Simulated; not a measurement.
Crystal: K3Ge.

```
CELL_PARAMETERS angstrom
0.00000 4.31101 4.31101
4.31101 0.00000 4.31101
4.31101 4.31101 0.00000
ATOMIC_POSITIONS crystal
Ge 0.00000 0.00000 0.00000
K 0.50000 0.50000 0.50000
K 0.75000 0.75000 0.75000
K 0.25000 0.25000 0.25000
```

The cell comes from a database or a generator and needn't be the stable form of this composition.

- Program: an electronic-structure code
- Task: relaxation of cell and atoms
- Functional: PBEsol
- Dispersion: D3(BJ)
- Potentials or basis: built-in PAW
- Cutoff: 420 eV (not typed: the program's choice for these potentials)
- k mesh: 6 × 6 × 6
- Occupations: fermi-dirac, width 0.05 eV
- Spin: no spin polarisation

At the start: volume 40.06 Å³/atom.

**Question.** Where does the relaxation end?

**Answer.** It ends after 6 steps and the volume is 33.94 Å³/atom (-15.3 %); space group Fm-3m (No. 225, to 0.05 Å).

The path:
| step | energy change (eV) | largest force (eV/Å) | volume (Å³) |
| --- | --- | --- | --- |
| 1 | 0.0000 | 0.0000 | 160.24 |
| 2 | -0.0522 | 0.0000 | 153.82 |
| 3 | -0.1222 | 0.0000 | 132.12 |
| 4 | -0.1258 | 0.0000 | 136.51 |
| 5 | -0.1259 | 0.0000 | 135.77 |
| 6 | -0.1253 | 0.0000 | 135.77 |

Final structure:
```
Ge K
1.0
     0.00000    4.07933    4.07933
     4.07933    0.00000    4.07933
     4.07933    4.07933    0.00000
Ge K
1 3
Direct
  0.00000 0.00000 0.00000
  0.50000 0.50000 0.50000
  0.75000 0.75000 0.75000
  0.25000 0.25000 0.25000
```

Caveat: the volume moved by over 15 %; the plane-wave basis is chosen anew once the cell has moved, so the energies of steps on either side of that aren't comparable; pairwise dispersion overbinds metals, which lowers pressure and volume; the PAW data sets come from PBE, with cores solved anew for the run's functional, which leaves a small shift of forces and pressure.

Timing: the PBEsol+D3(BJ) cell relaxation behind this (4 atoms in its input) took 11 s of wall time on 2 threads of Arm Neoverse V1, with a peak memory of 0.45 GiB. Launch command: `dft run input.yaml --threads 2 --pin off --max-ram 5632MiB --backend cpu --events-out ev --progress --plain --runs-dir out`. The host was shared, so the time is rough. The program was a development build.
